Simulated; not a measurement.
# InH2+ (triplet): correlated methods under varied settings at scale of all distances = 0.870

What do other methods and options give for InH2+ (triplet) at this geometry, and how long do they take?

The runs use an electronic-structure code, Gaussian basis; the settings change from run to run.

12 further runs of the same task are left out: 9 that didn't finish, 3 set aside as unsound or not needed.

## Step 1: The system

The geometry derives from a PBE0/def2-TZVP stationary point (not a proven minimum). All distances are scaled together. No spin-orbit coupling is included. Elements past krypton take def2 core potentials.

3 atoms, charge 1, spin multiplicity 3.

Atoms are counted from 1 here; the program's logs count them from 0.

Bond lengths: In1–H2 1.711 Å, In1–H3 1.711 Å. Angles: H2–In1–H3 71.1°.

As a file:

```
In    0.0000    0.0000   -0.0240
H     0.0000    0.9947    1.3678
H     0.0000   -0.9947    1.3678
```

## Step 2: CCSD on ROHF/def2-mTZVP

Input file in.yaml:

```yaml
crystal:
  periodic: [false, false, false]
  atoms:
    - {symbol: In, position_ang: [0.000000, 0.000000, -0.024015]}
    - {symbol: H, position_ang: [0.000000, 0.994665, 1.367826]}
    - {symbol: H, position_ang: [0.000000, -0.994665, 1.367826]}
basis:
  gaussian: {orbitals: def2-mTZVP}
total_charge: 1
magnetization: {spin_polarized: false, initial_magnetization: 2}
correlation: {method: ccsd, electrons: valence}
```

On the command line:

```console
> dft run in.yaml --threads 1 --pin off --events-out ev --progress --plain --max-ram 2393MiB
```

Standard output:

```text
Functional definition: HF
  name "HF"
  cite "Fock, Z. Phys. 61, 126 (1930) doi:10.1007/BF01340294"
  parent pbe
  exchange = exact_x
  correlation = 0
509 factors; integrals over basis functions are off by at most 1.7e-4 eV
mean field evaluation 1: about -5169.3367 eV, gradient 5.3e0 eV
mean field evaluation 2: about -5169.3695 eV, gradient 5.3e0 eV
mean field evaluation 4: about -5169.6837 eV, gradient 4.2e-1 eV
mean field evaluation 8: about -5169.6862 eV, gradient 8.3e-2 eV
mean field evaluation 16: about -5169.6839 eV, gradient 4.3e-1 eV
mean field -5169.68643998 eV, -189.9824725298 hartree, gradient 3.8e-6 eV, S^2 2.000000; 2 other end points of the search recorded, 0 dependent functions left out
mean field evaluation 32: about -5169.3975 eV, gradient 6.4e0 eV
4 core orbitals not correlated: weight in the atoms' cores, before any rotation towards them, 1.000 or more for the frozen orbitals, at most 0.000 for the correlated occupied ones
reference -5169.68643998 eV, -189.9824725298 hartree; 8, 6 occupied and 30, 32 virtual orbitals, 509 factors
second order -2.42486621 eV of doubles, -0.19385522 eV of singles
cycle   1  -2.84586256 eV  change   -2.2e-1 eV  update   6.0e-2
cycle   2  -3.01682230 eV  change   -1.7e-1 eV  update   2.5e-2
cycle   3  -3.03989025 eV  change   -2.3e-2 eV  update   9.1e-3
cycle   4  -3.04072485 eV  change   -8.3e-4 eV  update   3.1e-3
cycle   5  -3.04122601 eV  change   -5.0e-4 eV  update   7.6e-4
cycle   6  -3.04099104 eV  change    2.3e-4 eV  update   2.1e-4
cycle   7  -3.04103052 eV  change   -3.9e-5 eV  update   7.2e-5
cycle   8  -3.04104585 eV  change   -1.5e-5 eV  update   2.0e-5
cycle   9  -3.04103880 eV  change    7.1e-6 eV  update   5.6e-6
Total energy: -5172.72747877 eV, -190.0942286443 hartree
```

Wall time 6.5 s (1 thread of Intel Xeon at 2.50GHz, shared host).

From the report: correlation -3.0410 eV; T1 0.022; largest double amplitude 0.09.

## Step 3: MP2 on ROHF/def2-mTZVP

Edit in.yaml of step 2 so:

```diff
@@ -10,2 +10,3 @@
 magnetization: {spin_polarized: false, initial_magnetization: 2}
-correlation: {method: ccsd, electrons: valence}
+hamiltonian: {pseudopotentials: {relativity: scalar}}
+correlation: {method: mp2, electrons: valence}
```

The command is unchanged.

Standard output (excerpt; [...] marks lines left out):

```text
Functional definition: HF
  name "HF"
  cite "Fock, Z. Phys. 61, 126 (1930) doi:10.1007/BF01340294"
  parent pbe
[...]
509 factors; integrals over basis functions are off by at most 1.7e-4 eV
[...]
mean field -5169.68681418 eV, -189.9824862817 hartree, gradient 3.8e-6 eV, S^2 2.000000; 2 other end points of the search recorded, 0 dependent functions left out
[...]
4 core orbitals not correlated: weight in the atoms' cores, before any rotation towards them, 1.000 or more for the frozen orbitals, at most 0.000 for the correlated occupied ones
reference -5169.68681418 eV, -189.9824862817 hartree; 8, 6 occupied and 30, 32 virtual orbitals, 509 factors
second order -2.42491239 eV of doubles, -0.19387908 eV of singles
Total energy: -5172.30560565 eV, -190.0787250930 hartree
Relativity: scalar
```

Run time: 4.3 s. Hardware: 1 thread of Intel Xeon at 2.50GHz, shared host.

## Step 4: MP2 on UHF/def2-mTZVP

Edit in.yaml of step 3 so:

```diff
@@ -9,4 +9,3 @@
 total_charge: 1
-magnetization: {spin_polarized: false, initial_magnetization: 2}
-hamiltonian: {pseudopotentials: {relativity: scalar}}
-correlation: {method: mp2, electrons: valence}
+magnetization: {spin_polarized: true, initial_magnetization: 2}
+correlation: {method: mp2, electrons: outside_noble_gas}
```

Launched as before.

Standard output:

```text
Functional definition: HF
  name "HF"
  cite "Fock, Z. Phys. 61, 126 (1930) doi:10.1007/BF01340294"
  parent pbe
  exchange = exact_x
  correlation = 0
509 factors; integrals over basis functions are off by at most 1.7e-4 eV
mean field evaluation 1: about -5169.3975 eV, gradient 6.4e0 eV
mean field evaluation 2: about -5169.4321 eV, gradient 6.4e0 eV
mean field evaluation 4: about -5170.0157 eV, gradient 7.7e-1 eV
mean field evaluation 8: about -5170.0269 eV, gradient 2.3e-3 eV
mean field -5170.02685339 eV, -189.9949824921 hartree, gradient 8.3e-6 eV, S^2 2.040656; 0 other end points of the search recorded, 0 dependent functions left out
9 core orbitals not correlated: weight in the atoms' cores, before any rotation towards them, 0.992 or more for the frozen orbitals, at most 0.008 for the correlated occupied ones
reference -5170.02685339 eV, -189.9949824921 hartree; 3, 1 occupied and 30, 32 virtual orbitals, 509 factors
second order -0.68202941 eV of doubles, -0.00000000 eV of singles
Total energy: -5170.70888281 eV, -190.0200466107 hartree
```

Run time: 2.7 s. Hardware: 1 thread of Intel Xeon at 2.50GHz, shared host.

From the report: ⟨S²⟩ of the determinant 2.041 (pure triplet: 2.00).

## Step 5: NEVPT2(2,8)/def2-mTZVP

Edit in.yaml of step 4 so:

```diff
@@ -9,3 +9,3 @@
 total_charge: 1
-magnetization: {spin_polarized: true, initial_magnetization: 2}
-correlation: {method: mp2, electrons: outside_noble_gas}
+magnetization: {spin_polarized: false, initial_magnetization: 2}
+correlation: {method: sc_nevpt2, electrons: outside_noble_gas, active_space: {window: {electrons: 2, orbitals: 8}, states: [{multiplicity: 3, weights: [0.5, 1, 1, 1]}], root: 1}}
```

The command is unchanged.

Standard output (excerpt; [...] marks lines left out):

```text
Functional definition: HF
  name "HF"
  cite "Fock, Z. Phys. 61, 126 (1930) doi:10.1007/BF01340294"
  parent pbe
[...]
870 factors; integrals over basis functions are off by at most 1.3e-7 eV
[...]
mean field -5169.68650730 eV, -189.9824750040 hartree, gradient 8.5e-6 eV, S^2 2.000000; 2 other end points of the search recorded, 0 dependent functions left out
reference -5169.68650730 eV, -189.9824750040 hartree; 12, 10 occupied and 30, 32 virtual orbitals, 870 factors
state -5169.68279749 eV, -189.9823386708 hartree
state -5165.93727236 eV, -189.8446931611 hartree
state -5163.43359441 eV, -189.7526846937 hartree
state -5163.37899810 eV, -189.7506783160 hartree
state -5169.68279749 eV, -189.9823386708 hartree; corrected -5170.73653861 eV, -190.0210629428 hartree
state -5165.93727236 eV, -189.8446931611 hartree; corrected -5167.03236644 eV, -189.8849371262 hartree
state -5163.43359441 eV, -189.7526846937 hartree; corrected -5164.73846353 eV, -189.8006377492 hartree
state -5163.37899810 eV, -189.7506783160 hartree; corrected -5164.62626467 eV, -189.7965145173 hartree
Total energy: -5167.03236644 eV, -189.8849371262 hartree
```

Run time: 14 s. Hardware: 1 thread of Intel Xeon at 2.50GHz, shared host.


## Step 6: MP2 on UHF/def2-mTZVP

Input file in.yaml:

```yaml
crystal:
  periodic: [false, false, false]
  atoms:
    - {symbol: In, position_ang: [0.000000, 0.000000, -0.024015]}
    - {symbol: H, position_ang: [0.000000, 0.994665, 1.367826]}
    - {symbol: H, position_ang: [0.000000, -0.994665, 1.367826]}
basis:
  gaussian: {orbitals: def2-mTZVP}
total_charge: 1
magnetization: {spin_polarized: true, initial_magnetization: 2}
correlation: {method: mp2, electrons: all}
output: {forces: true}
```

Same command.

Standard output (excerpt; [...] marks lines left out):

```text
Functional definition: HF
  name "HF"
  cite "Fock, Z. Phys. 61, 126 (1930) doi:10.1007/BF01340294"
  parent pbe
[...]
509 factors; integrals over basis functions are off by at most 1.7e-4 eV
[...]
mean field -5170.02685339 eV, -189.9949824921 hartree, gradient 8.3e-6 eV, S^2 2.040656; 0 other end points of the search recorded, 0 dependent functions left out
reference -5170.02685339 eV, -189.9949824921 hartree; 12, 10 occupied and 30, 32 virtual orbitals, 509 factors
second order -3.21101883 eV of doubles, -0.00000000 eV of singles
[...]
Total energy: -5173.23787222 eV, -190.1129852574 hartree
Atom 0 at     0.000000     0.000000    -0.024015 Å, force     0.000000    -0.000000    -2.935714 eV/Å
Atom 1 at     0.000000     0.994665     1.367826 Å, force    -0.000000     1.105294     1.467857 eV/Å
Atom 2 at     0.000000    -0.994665     1.367826 Å, force    -0.000000    -1.105294     1.467857 eV/Å
Dipole moment:    -0.000000    -0.000000     0.136603 e Å
```

Wall time 4.7 s (1 thread of Intel Xeon at 2.50GHz, shared host).

From the report: ⟨S²⟩ of the determinant 2.041 (pure triplet: 2.00).

## Step 7: MP2 on UHF/def2-mTZVP

Edit in.yaml of step 6 so:

```diff
@@ -10,3 +10,3 @@
 magnetization: {spin_polarized: true, initial_magnetization: 2}
-correlation: {method: mp2, electrons: all}
-output: {forces: true}
+correlation: {method: mp2, electrons: outside_noble_gas}
+accuracy: high
```

Same command.

Standard output:

```text
Functional definition: HF
  name "HF"
  cite "Fock, Z. Phys. 61, 126 (1930) doi:10.1007/BF01340294"
  parent pbe
  exchange = exact_x
  correlation = 0
895 factors; integrals over basis functions are off by at most 3.0e-9 eV
mean field evaluation 1: about -5169.3916 eV, gradient 6.4e0 eV
mean field evaluation 2: about -5169.4301 eV, gradient 6.4e0 eV
mean field evaluation 4: about -5170.0160 eV, gradient 7.7e-1 eV
mean field evaluation 8: about -5170.0269 eV, gradient 2.4e-3 eV
mean field -5170.02692616 eV, -189.9949851664 hartree, gradient 8.2e-8 eV, S^2 2.040657; 0 other end points of the search recorded, 0 dependent functions left out
9 core orbitals not correlated: weight in the atoms' cores, before any rotation towards them, 0.992 or more for the frozen orbitals, at most 0.008 for the correlated occupied ones
reference -5170.02692616 eV, -189.9949851664 hartree; 3, 1 occupied and 30, 32 virtual orbitals, 895 factors
second order -0.68203198 eV of doubles, -0.00000000 eV of singles
Total energy: -5170.70895814 eV, -190.0200493793 hartree
```

Wall time 4.7 s (1 thread of Intel Xeon at 2.50GHz, shared host).

From the report: ⟨S²⟩ of the determinant 2.041 (pure triplet: 2.00).

## Step 8: HF/def2-mTZVP

Edit in.yaml of step 7 so:

```diff
@@ -9,4 +9,5 @@
 total_charge: 1
-magnetization: {spin_polarized: true, initial_magnetization: 2}
-correlation: {method: mp2, electrons: outside_noble_gas}
+magnetization: {spin_polarized: false, initial_magnetization: 2}
+hamiltonian: {xc: hf}
 accuracy: high
+output: {forces: true, orbitals: {seedname: orbitals}}
```

The command is unchanged.

Standard output (excerpt; [...] marks lines left out):

```text
Functional definition: HF
  name "HF"
  cite "Fock, Z. Phys. 61, 126 (1930) doi:10.1007/BF01340294"
  parent pbe
[...]
895 factors; integrals over basis functions are off by at most 3.0e-9 eV
[...]
mean field -5169.68650730 eV, -189.9824750040 hartree, gradient 1.5e-8 eV, S^2 2.000000; 0 other end points of the search recorded, 0 dependent functions left out
[...]
reference -5169.68650730 eV, -189.9824750040 hartree; 12, 10 occupied and 30, 32 virtual orbitals, 895 factors
Total energy: -5169.68650730 eV, -189.9824750040 hartree
Atom 0 at     0.000000     0.000000    -0.024015 Å, force    -0.000000    -0.000000    -3.038013 eV/Å
Atom 1 at     0.000000     0.994665     1.367826 Å, force     0.000000     0.904610     1.519006 eV/Å
Atom 2 at     0.000000    -0.994665     1.367826 Å, force     0.000000    -0.904610     1.519006 eV/Å
Dipole moment:    -0.000000    -0.000000     0.103331 e Å
```

Wall time 7.5 s (1 thread of Intel Xeon at 2.50GHz, shared host).

## Step 9: CISD/def2-TZVPP

Input file in.yaml:

```yaml
crystal:
  periodic: [false, false, false]
  atoms:
    - {symbol: In, position_ang: [0.000000, 0.000000, -0.024015]}
    - {symbol: H, position_ang: [0.000000, 0.994665, 1.367826]}
    - {symbol: H, position_ang: [0.000000, -0.994665, 1.367826]}
basis:
  gaussian: {orbitals: def2-TZVPP}
total_charge: 1
magnetization: {spin_polarized: false, initial_magnetization: 2}
correlation: {active_space: {ras: {orbitals: [1, 2, 66], electrons: 4, max_holes: 2, max_particles: 2}, fixed_orbitals: true}}
scf: {lower_state_search: full}
output: {forces: true}
```

Launched as before.

Standard output (excerpt; [...] marks lines left out):

```text
Functional definition: HF
  name "HF"
  cite "Fock, Z. Phys. 61, 126 (1930) doi:10.1007/BF01340294"
  parent pbe
[...]
639 factors; integrals over basis functions are off by at most 3.4e-4 eV
[...]
mean field -5169.85598949 eV, -189.9887033595 hartree, gradient 2.7e-6 eV, S^2 2.000000; 6 other end points of the search recorded, 0 dependent functions left out
reference -5169.85598949 eV, -189.9887033595 hartree; 12, 10 occupied and 66, 68 virtual orbitals, 639 factors
state -5171.54363328 eV, -190.0507231250 hartree
[...]
Total energy: -5171.54363328 eV, -190.0507231250 hartree
Atom 0 at     0.000000     0.000000    -0.024015 Å, force    -0.000000     0.000000    -3.272155 eV/Å
Atom 1 at     0.000000     0.994665     1.367826 Å, force     0.000000     1.041339     1.636077 eV/Å
Atom 2 at     0.000000    -0.994665     1.367826 Å, force     0.000000    -1.041339     1.636077 eV/Å
Dipole moment:     0.000000    -0.000000     0.121818 e Å
```

It took 42 s on 1 thread of Intel Xeon at 2.50GHz, shared host; peak memory 0.68 GiB.

From the report: 14,794 determinants.

## Step 10: CASSCF(2,8)/def2-mTZVP

Input file in.yaml:

```yaml
crystal:
  periodic: [false, false, false]
  atoms:
    - {symbol: In, position_ang: [0.000000, 0.000000, -0.024015]}
    - {symbol: H, position_ang: [0.000000, 0.994665, 1.367826]}
    - {symbol: H, position_ang: [0.000000, -0.994665, 1.367826]}
basis:
  gaussian: {orbitals: def2-mTZVP}
total_charge: 1
magnetization: {spin_polarized: false, initial_magnetization: 2}
correlation: {active_space: {window: {electrons: 2, orbitals: 8}}}
```

The command is unchanged.

Standard output:

```text
Functional definition: HF
  name "HF"
  cite "Fock, Z. Phys. 61, 126 (1930) doi:10.1007/BF01340294"
  parent pbe
  exchange = exact_x
  correlation = 0
509 factors; integrals over basis functions are off by at most 1.7e-4 eV
mean field evaluation 1: about -5169.3367 eV, gradient 5.3e0 eV
mean field evaluation 2: about -5169.3695 eV, gradient 5.3e0 eV
mean field evaluation 4: about -5169.6837 eV, gradient 4.2e-1 eV
mean field evaluation 8: about -5169.6862 eV, gradient 8.3e-2 eV
mean field evaluation 16: about -5169.6137 eV, gradient 9.6e-1 eV
mean field -5169.68643998 eV, -189.9824725298 hartree, gradient 3.8e-6 eV, S^2 2.000000; 2 other end points of the search recorded, 0 dependent functions left out
reference -5169.68643998 eV, -189.9824725298 hartree; 12, 10 occupied and 30, 32 virtual orbitals, 509 factors
state -5169.72602610 eV, -189.9839272931 hartree
Total energy: -5169.72602610 eV, -189.9839272931 hartree
```

It took 39 s on 1 thread of Intel Xeon at 2.50GHz, shared host.

From the report: 64 determinants; active occupations 1.00, 1.00, 0.00, 0.00, 0.00, 0.00, 0.00, 0.00.

## Step 11: The runs in one table

Where basis and cores are those of an earlier FCI/def2-TZVPP run (-5171.5817 eV), and the state is the same kind, the miss against it is given.

```csv
level,correlated,functions,energy (eV),from FCI (meV),time
CCSD on ROHF/def2-mTZVP,valence,42,-5172.7275,,6.5 s
MP2 on ROHF/def2-mTZVP (relativity set),valence,42,-5172.3056,,4.3 s
MP2 on UHF/def2-mTZVP,outside noble gas,42,-5170.7089,,2.7 s
"NEVPT2(2,8)/def2-mTZVP (excited root 1 of an average)",outside noble gas,42,-5167.0324,,14 s
MP2 on UHF/def2-mTZVP,all,42,-5173.2379,,4.7 s
MP2 on UHF/def2-mTZVP,outside noble gas,42,-5170.7090,,4.7 s
HF/def2-mTZVP,,42,-5169.6865,,7.5 s
CISD/def2-TZVPP,outside noble gas,78,-5171.5436,38.0,42 s
"CASSCF(2,8)/def2-mTZVP",,42,-5169.7260,,39 s
```

## Step 12: Outcome

| quantity | value |
| --- | --- |
| runs | 9 |
| quickest | MP2 on UHF/def2-mTZVP, 2.7 s |
| slowest | CISD/def2-TZVPP, 42 s |

What this shows: Total energies in different bases, with other cores or another treatment of relativity can't be set against each other. CISD/def2-TZVPP took 16 times as long as MP2 on UHF/def2-mTZVP; the jobs differ in more than the method.
